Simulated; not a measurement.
# Sn: stress in a strained cell

Aim: deform Sn (equal xx and yy strain of -2 %) and compute stress, forces and field gradients with LAPW, PAW and all-electron datasets made for the crystal.

Program: an electronic-structure code. Level of theory: DFT LDA, scalar-relativistic. These are calculated values, not measurements.

**Experimental background.**

White tin ($\beta$-Sn): measured values

Q: Which phase is meant, and what are its cell and bond lengths?
A: The phase is metallic white tin, tetragonal $I4_1/amd$, which survives metastably at low temperature, where grey tin is stable. Rietveld refinement of the tin in a ball-milled Si-Ni-Sn-Al composite gives $a = 5.8303 \pm 0.0002$ Å and $c = 3.1822 \pm 0.0001$ Å [7, 8]. Scanning 3DXRD on a whisker from a tin coating on copper gives smaller averages, 5.812 and 3.170 Å, which the source warns may not be stress-free [9]; the composite agrees better with the usual 5.83 and 3.18 Å. EXAFS on bulk tin at room temperature finds four neighbours at 3.02 Å and two at 3.18 Å [10]. Thermal expansion up to room temperature lengthens the cell by some tenths of a per cent over a static one, more along $c$ than along $a$.

Q: At what temperature does it become superconducting?
A: Resistance falls sharply to zero at 3.8 K in a film grown by molecular beam epitaxy on an InAlSb buffer [1]. Magnetometry on a $^{119}$Sn foil gives $3.85 \pm 0.05$ K [2]. Both lie slightly above the usual bulk value of 3.7 K.

Q: What is the $^{119}$Sn isomer shift?
A: At room temperature, relative to BaSnO$_3$, it is $2.56 \pm 0.01$ mm/s for $\beta$-Sn in a decomposed Sr-Sn-O sample [3] and $2.56 \pm 0.02$ mm/s for bulk metal [5]. A 30 nm polycrystalline film on SiO$_2$/Si gives $2.64 \pm 0.01$ mm/s relative to SnO$_2$ [4]. The two oxides have nearly the same zero, so the choice of reference does not explain the difference. A value quoted from earlier work is 2.60 mm/s at 4.2 K [3].

Q: How does the Knight shift respond to pressure?
A: NMR on high-purity powder gives the perpendicular component for $^{119}$Sn minus the $^{63}$Cu shift of copper metal. At 4.2 K this difference falls from 0.439% at ambient pressure to 0.342% at 9.33 GPa; at room temperature it falls from 0.463% to 0.363% at 8.89 GPa [11]. The copper shift must be added to obtain that of tin itself.

Q: What is known of its vibrations and its reaction with lithium?
A: The film on InAlSb shows a Raman peak at 125 cm$^{-1}$, assigned to the optical phonon of $\beta$-Sn [1]. In lithium cells at room temperature, the plateau assigned to Li$_2$Sn$_5$ formation lies at 0.64 V against Li/Li$^+$ [6]. Being measured under current during lithiation, it lies below the equilibrium voltage.

Sources

[1] "Controlling structural phases of Sn through lattice engineering" (2024, arXiv:2407.17609)
[2] "The influence of phonon softening on the superconducting critical temperature of Sn nanostructures" (2020, doi:10.1038/s41598-020-62617-4)
[3] "Negative ionic states of tin in the oxide superconductor Sr$_{3-x}$SnO revealed by M\"{o}ssbauer spectroscopy" (2019, arXiv:1911.12934)
[4] "Structural and electronic properties of the pure and stable elemental 3D topological Dirac semimetal $\alpha$-Sn" (2019, arXiv:1912.01470)
[5] "Role of Structure and Composition on the Performances of P-Type Tin Oxide Thin-Film Transistors Processed at Low-Temperatures" (2019, doi:10.3390/nano9030320)
[6] "Structural and Electrochemical Properties of Type VIII Ba8Ga16−δSn30+δ Clathrate (δ ≈ 1) during Lithiation" (2021, doi:10.1021/acsami.1c07240)
[7] "Role of silicon and carbon on the structural and electrochemical properties of Si-Ni$_{3.4}$Sn$_4$-Al-C anodes for Li-ion batteries" (2020, arXiv:2006.12552)
[8] "Impact of Surface Chemistry of Silicon Nanoparticles on the Structural and Electrochemical Properties of Si/Ni3.4Sn4 Com-posite Anode for Li-Ion Batteries" (2021, arXiv:2101.01560)
[9] "Scanning 3DXRD Measurement of Grain Growth, Stress, and Formation of Cu6Sn5 around a Tin Whisker during Heat Treatment" (2019, doi:10.3390/ma12030446)
[10] "Metallic tin quantum sheets confined in graphene toward high-efficiency carbon dioxide electroreduction" (2016, doi:10.1038/ncomms12697)
[11] "Space efficient opposed-anvil high-pressure cell and its application to optical and NMR measurements up to 9 GPa" (2009, arXiv:0910.1767)

This is context; the session makes no direct comparison.

### 1 The system as given

It takes space group I4_1/amd (No. 141, tetragonal). Conventional cell: a = 5.832 Å, b = 5.832 Å, c = 3.181 Å, α = 90.00°, β = 90.00°, γ = 90.00°. Around Sn (site symmetry -4m2) lie 6 Sn at 3.02 to 3.18 Å.

Structure file:

```cif
data_structure
_symmetry_space_group_name_H-M 'I4_1/amd:1'
_symmetry_Int_Tables_number 141
_cell_length_a 5.8317
_cell_length_b 5.8317
_cell_length_c 3.1813
_cell_angle_alpha 90.000
_cell_angle_beta 90.000
_cell_angle_gamma 90.000
_cell_volume 108.19
loop_
_atom_site_label
_atom_site_type_symbol
_atom_site_symmetry_multiplicity
_atom_site_Wyckoff_symbol
_atom_site_fract_x
_atom_site_fract_y
_atom_site_fract_z
_atom_site_occupancy
Sn1 Sn 4 a 0.00000 0.00000 0.00000 1
```

The file gives the conventional cell by its symmetry; the runs use the cell typed in the input.

Atoms are numbered in the order of the input: Sn1, Sn2.

### 2 The deformed structure

Space group I4_1/amd before, I4_1/amd after.

### 3 LAPW, all electrons

input.yaml

```yaml
crystal:
  lattice:
    - [-2.857533, 2.857533, 1.59065]
    - [2.857533, -2.857533, 1.59065]
    - [2.857533, 2.857533, -1.59065]
  atoms:
    - { symbol: Sn, position: [0.0, 0.0, 0.0] }
    - { symbol: Sn, position: [0.75, 0.25, 0.5] }
kpoints:
  mp_grid: { grid: [15, 15, 15] }
  band_path:
    path:
      - [0.0, 0.0, 0.0]
      - [0.0, 0.0, 0.5]
      - [-0.5, 0.5, 0.5]
      - [0.0, 0.0, 0.0]
      - [0.3274652201, 0.3274652201, -0.3274652201]
      - [-0.3274652201, 0.6725347799, 0.3274652201]
      - [-0.5, 0.5, 0.5]
      - [0.0, 0.0, 0.5]
      - [0.25, 0.25, 0.25]
    npoints: 5
scf:
  occupations: { method: fermi_dirac, width: 0.05 }
hamiltonian:
  xc: lda
  pseudopotentials: { kind: all_electron, lapw: { basis_error: 0.0005 } }
output:
  forces: true
  stress: true
  eigenvalues: true
```

Run with:

```bash
dft run input.yaml --threads 1 --pin off --max-ram 3072MiB --backend cpu --events-out ev --progress --plain --runs-dir out
```

Output, shortened:

```text
LAPW: plane waves up to 7.942 Å⁻¹, error target 5.0e-4 eV per atom; small_component_spin mean_spin; Sn in spheres of 1.483 Å, 22 of its electrons in bands, Dirac shells []
[...]
Pseudopotentials: kind: all_electron
Pseudopotential: Sn, LAPW, valence charge 22, Koelling and Harmon's equation, gaussian nucleus
Functional definition: SPW92
[...]
Crystal: 2 atoms, lattice volume = 51.954 Å³
Basis set: ecut = 240.3252394584422 eV, 429 PW (Γ), FFT grids on a1+a2, a2, a3, exchange–correlation at level 2
Bands: 27, of which v1, the nominal top of the filled ones, is band 22 counted from 1 (21 counted from 0)
Symmetry: 16 space group operations
Space group: I41/amd (ITA 141), of the structure as read, at distance tolerance 3.7e-5 Å
k-points: 288 of 3375
[...]
SCF iter   1: F=—  HF=-335889.883197 eV  |F-HF|=—  |Δ(HF+E_count)|=         —  Δρ=1.08e-2  dr2=4.30e-2  ethr=9.73e-5  ⟨swp⟩=3.0  Hψ=53132  notcnv=0
[...]
SCF iter   8: F=-335889.843841 eV  HF=-335889.843841 eV  |F-HF|=3.26e-9  |Δ(HF+E_count)|=   1.08e-7  Δρ=5.30e-6  dr2=1.00e-8  ethr=7.88e-10  ⟨swp⟩=2.0  Hψ=22360  notcnv=0
[...]
NSCF: frozen V_eff on 41 k-points
SCF converged after 8 iterations
Free energy (F): -335889.843841 eV
[...]
E sigma→0 (E₀):  -335889.840166 eV
Entropy (-TS):   -0.007350 eV (-3.675 meV/atom)
Fermi energy:    14.131096 eV
[...]
--- Forces (eV/Å), atoms counted from 1 ---
  atom   1  Sn    -0.00000000    -0.00000000     0.00000000
  atom   2  Sn     0.00000000     0.00000000     0.00000000
[...]
--- Stress (GPa, compression-positive) ---
        1.252116       0.000000       0.000000
        0.000000       1.252116       0.000000
        0.000000       0.000000      -0.858315
  P = ⅓ Tr σ = 0.5486 GPa (5.486 kbar)
--- Band table (eV; the first three rows and the last of 288) ---
  k-point 0: bands = ["-114.7974", "-114.7962", "-70.7252", "-70.7247", "-70.7153", "-70.7153", "-70.7051", "-70.7051", "-7.4674", "-7.3343", "-7.3199", "-7.2726", "-7.1258", "-7.1258", "-7.1111", "-7.1111", "-7.0014", "-6.8768", "2.6489", "10.7325", "12.1433", "12.1433", "17.2515", [...]
[...]
```

Run time: 55 s. Hardware: 1 thread of Intel Xeon Platinum 8488C (Sapphire Rapids), shared host; peak memory 0.9 GiB.

This run gives: pressure 0.55 GPa; no gap.

### 4 PAW with frozen cores

input.yaml

```yaml
crystal:
  lattice:
    - [-2.857533, 2.857533, 1.59065]
    - [2.857533, -2.857533, 1.59065]
    - [2.857533, 2.857533, -1.59065]
  atoms:
    - { symbol: Sn, position: [0.0, 0.0, 0.0] }
    - { symbol: Sn, position: [0.75, 0.25, 0.5] }
kpoints:
  mp_grid: { grid: [15, 15, 15] }
scf:
  occupations: { method: fermi_dirac, width: 0.05 }
hamiltonian:
  xc: lda
  pseudopotentials: { kind: paw }
output:
  forces: true
  stress: true
  eigenvalues: true
  efg: { contact_densities: true }
```

Run with:

```bash
dft run input.yaml --threads 1 --pin off --max-ram 3072MiB --backend cpu --events-out ev --progress --plain --runs-dir out
```

Output, shortened:

```text
Sn: output.efg is read without spin–orbit coupling, which moves field gradients at and beside such atoms by some per cent and up to a factor of two; PAW files take it under magnetization.noncollinear and magnetization.spin_orbit
[...]
Pseudopotentials: kind: paw
Pseudopotential: Sn, paw, valence charge 14, recommended cutoff 420 eV (normal)
[... 1 set-up line as earlier in the session ...]
[...]
Crystal: 2 atoms, lattice volume = 51.954 Å³
Basis set: ecut = 420 eV, 1013 PW (Γ)
Bands: 18, of which v1, the nominal top of the filled ones, is band 14 counted from 1 (13 counted from 0)
[... 2 set-up lines as earlier in the session ...]
k-points: 288 of 3375
[...]
SCF iter   1: F=—  HF=-11759.069942 eV  |F-HF|=—  |Δ(HF+E_count)|=         —  Δρ=6.84e-3  dr2=1.08e-2  ethr=1.77e-3  ⟨swp⟩=6.0  Hψ=26714  notcnv=0
[...]
  atom   1  Sn     0.00000000     0.00000000     0.00000000
  atom   2  Sn     0.00000000    -0.00000000     0.00000000
[...]
--- Stress (GPa, compression-positive) ---
        1.238950       0.000000       0.000000
        0.000000       1.238950      -0.000000
        0.000000      -0.000000      -0.875640
  P = ⅓ Tr σ = 0.5341 GPa (5.341 kbar)
--- PAW observables at the nuclei: V_zz in 10²¹ V/m², potentials from the cell's mean, atoms counted from 1 ---
  atom   1  Sn V_zz =    +5.456985   η = 0.0000   by run symmetry: allowed
            electrostatic potential = -8174.997887 V   contact ρ = 1231483.766237 e/Å³
  atom   2  Sn V_zz =    +5.456985   η = 0.0000   by run symmetry: allowed
            electrostatic potential = -8174.997887 V   contact ρ = 1231483.766237 e/Å³
--- Band table (eV; the first three rows and the last of 288) ---
  k-point 0: bands = ["-10.5629", "-10.4324", "-10.4160", "-10.3708", "-10.2240", "-10.2240", "-10.2094", "-10.2094", "-10.0984", "-9.9738", "-0.4338", "7.6477", "9.0611", "9.0611", "14.1676", "17.6210", "17.6210", "17.7945"]
[...]
```

It took 10 s on 1 thread of Intel Xeon Platinum 8488C (Sapphire Rapids), shared host; peak memory 0.55 GiB.

This run gives: pressure 0.53 GPa; no gap; Vzz Sn1 5.46 (η = 0.00) (10²¹ V/m²).

### 5 All-electron PAW on datasets made for the crystal

input.yaml: that of step 4 with these lines changed.

```diff
@@ -14,3 +14,3 @@
   xc: lda
-  pseudopotentials: { kind: paw }
+  pseudopotentials: { kind: all_electron, datasets: crystal }
 output:
```

Run with:

```bash
dft run input.yaml --threads 1 --pin off --max-ram 3072MiB --backend cpu --events-out ev --progress --plain --runs-dir out
```

Output, shortened:

```text
[...]
band count auto-derived: 20 (N_el = 28.0; filled up to band 14; 18 by the electrons, moments and atoms)
Sn: output.efg is read without spin–orbit coupling, which moves field gradients at and beside such atoms by some per cent and up to a factor of two; PAW files take it under magnetization.noncollinear and magnetization.spin_orbit
[...]
[... 1 set-up line as earlier in the session ...]
Pseudopotential: Sn, paw, valence charge 14, recommended cutoff 260 eV (normal), Koelling and Harmon's equation, gaussian nucleus
[... 1 set-up line as earlier in the session ...]
[...]
Crystal: 2 atoms, lattice volume = 51.954 Å³
Basis set: ecut = 260 eV, 509 PW (Γ)
Bands: 20, of which v1, the nominal top of the filled ones, is band 14 counted from 1 (13 counted from 0)
[... 2 set-up lines as earlier in the session ...]
k-points: 288 of 3375
[...]
  atom   1  Sn     0.00000000    -0.00000000     0.00000000
  atom   2  Sn     0.00000000    -0.00000000     0.00000000
[...]
--- Stress (GPa, compression-positive) ---
        1.252218      -0.000000      -0.000000
       -0.000000       1.252218       0.000000
       -0.000000       0.000000      -0.858992
  P = ⅓ Tr σ = 0.5485 GPa (5.485 kbar)
--- PAW observables at the nuclei: V_zz in 10²¹ V/m², potentials from the cell's mean, atoms counted from 1 ---
  atom   1  Sn V_zz =    +5.538033   η = 0.0000   by run symmetry: allowed
            electrostatic potential = -8170.973513 V   contact ρ = 1231366.491825 e/Å³
  atom   2  Sn V_zz =    +5.538033   η = 0.0000   by run symmetry: allowed
            electrostatic potential = -8170.973513 V   contact ρ = 1231366.491825 e/Å³
--- Band table (eV; the first three rows and the last of 288) ---
  k-point 0: bands = ["-7.4675", "-7.3339", "-7.3199", "-7.2721", "-7.1254", "-7.1254", "-7.1107", "-7.1107", "-7.0015", "-6.8770", "2.6489", "10.7326", "12.1433", "12.1433", "17.2515", "20.7021", "20.7021", "20.8774"]
[...]
```

Run time: 27 s. Hardware: 1 thread of Intel Xeon Platinum 8488C (Sapphire Rapids), shared host; peak memory 0.84 GiB.

Result: pressure 0.55 GPa; no gap; Vzz Sn1 5.54 (η = 0.00) (10²¹ V/m²).

### 6 Side by side

Stress (GPa, compression positive):

| method | xx | yy | zz | yz | xz | xy |
| --- | --- | --- | --- | --- | --- | --- |
| LAPW | 1.25 | 1.25 | -0.86 | 0.00 | 0.00 | 0.00 |
| PAW | 1.24 | 1.24 | -0.88 | 0.00 | 0.00 | 0.00 |
| crystal datasets | 1.25 | 1.25 | -0.86 | 0.00 | 0.00 | 0.00 |

```
          method  pressure (GPa)  Vzz Sn1 (10²¹ V/m²)  SCF cycles, all passes
            LAPW            0.55                    –                       8
             PAW            0.53                 5.46                       7
crystal datasets            0.55                 5.54                       8
```

### 7 Summary of results

```
                                 quantity                                           value
                                 pressure  LAPW 0.55, PAW 0.53, crystal datasets 0.55 GPa
largest shear or deviatoric stress (LAPW)                                        1.41 GPa
```

The largest part of the stress beyond the pressure is 1.41 GPa in size, in the zz component; the atoms are carried along and not relaxed. No run of the undeformed cell stands beside it, so the pressure holds what the given cell had before the change. PAW: stress within 0.02 GPa of LAPW. Crystal datasets: stress within 0.01 GPa of LAPW.
